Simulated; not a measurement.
MgCrO3:

```
CELL_PARAMETERS angstrom
5.24450 0.00000 0.00000
0.00000 3.05491 0.00000
-2.30814 0.00000 4.72949
ATOMIC_POSITIONS crystal
Cr 0.02144 0.00000 0.17199
Mg 0.37578 0.50000 0.82341
O 0.65054 0.00000 0.02829
O 0.19422 0.00000 0.54165
O 0.13303 0.50000 0.03788
```

The cell comes from a database or a generator and needn't be the stable form of this composition.

| Property | Result |
| --- | --- |
| Program | unnamed code |
| Task | single point |
| Functional | PBE |
| Potentials or basis | built-in PAW |
| Cutoff | 420 eV (not typed: the program's choice for these potentials) |
| k mesh | 6 × 9 × 6 |
| Occupations | fermi-dirac, width 0.05 eV |
| Spin | collinear spin, ferromagnetic start |
| Starting moments | [3.0, 0.0, 0.0, 0.0, 0.0] μB |

On this cell: pressure -3.6 GPa; largest force 0.714 eV/Å; net moment 2.00 μB per cell; site moments Cr +1.47; Mg +0.01; O +0.02, -0.01 μB; band gap on the k mesh 0.07 eV, direct.

The same run follows on a disturbed copy (atoms moved at random, drawn with an rms of 0.05 Å):

```
CELL_PARAMETERS angstrom
5.24450 0.00000 0.00000
0.00000 3.05491 0.00000
-2.30814 0.00000 4.72949
ATOMIC_POSITIONS crystal
Cr 0.01424 0.01202 0.16782
Mg 0.38260 0.50942 0.82563
O 0.65277 0.99655 0.03587
O 0.20265 0.01839 0.54639
O 0.13673 0.51768 0.04836
```

**Question.** What changes?

**Answer.** The energy moves by +9.9 meV/atom; pressure -3.1 GPa; largest force 1.723 eV/Å; net moment 2.00 μB per cell; site moments Cr +1.44; Mg +0.01; O +0.02, +0.03, -0.01 μB; band gap on the k mesh 0.16 eV, indirect (least direct gap 0.19 eV).

Forces on the atoms (eV/Å):
```
Cr   0.933  0.128  1.443
Mg  -0.402 -0.028 -0.253
O    0.041  0.215 -0.045
O   -0.146 -0.130 -1.156
O   -0.427 -0.185  0.011
```

Stress tensor (GPa, compression positive):
```
-0.84  0.00  1.10
 0.00 -3.02  0.65
 1.10  0.65 -5.54
```

Caveats: odd divisions of the mesh miss points on the zone boundary, where band edges often lie, so the gap on the mesh can be too wide; a cell with one magnetic atom can't hold antiferromagnetic order, which such compounds often take.

A k mesh can miss the band edges.

Timing: of two timed runs behind this (PBE single point; inputs of 5 atoms), the shorter needed 35 s of wall time and the longer 44 s, on 2 threads of Intel Xeon Platinum 8488C (Sapphire Rapids). Launch command: `dft run input.yaml --threads 2 --pin off --max-ram 5120MiB --backend cpu --events-out ev --progress --plain --runs-dir out`. The hosts were shared with other jobs. The program was a development build.
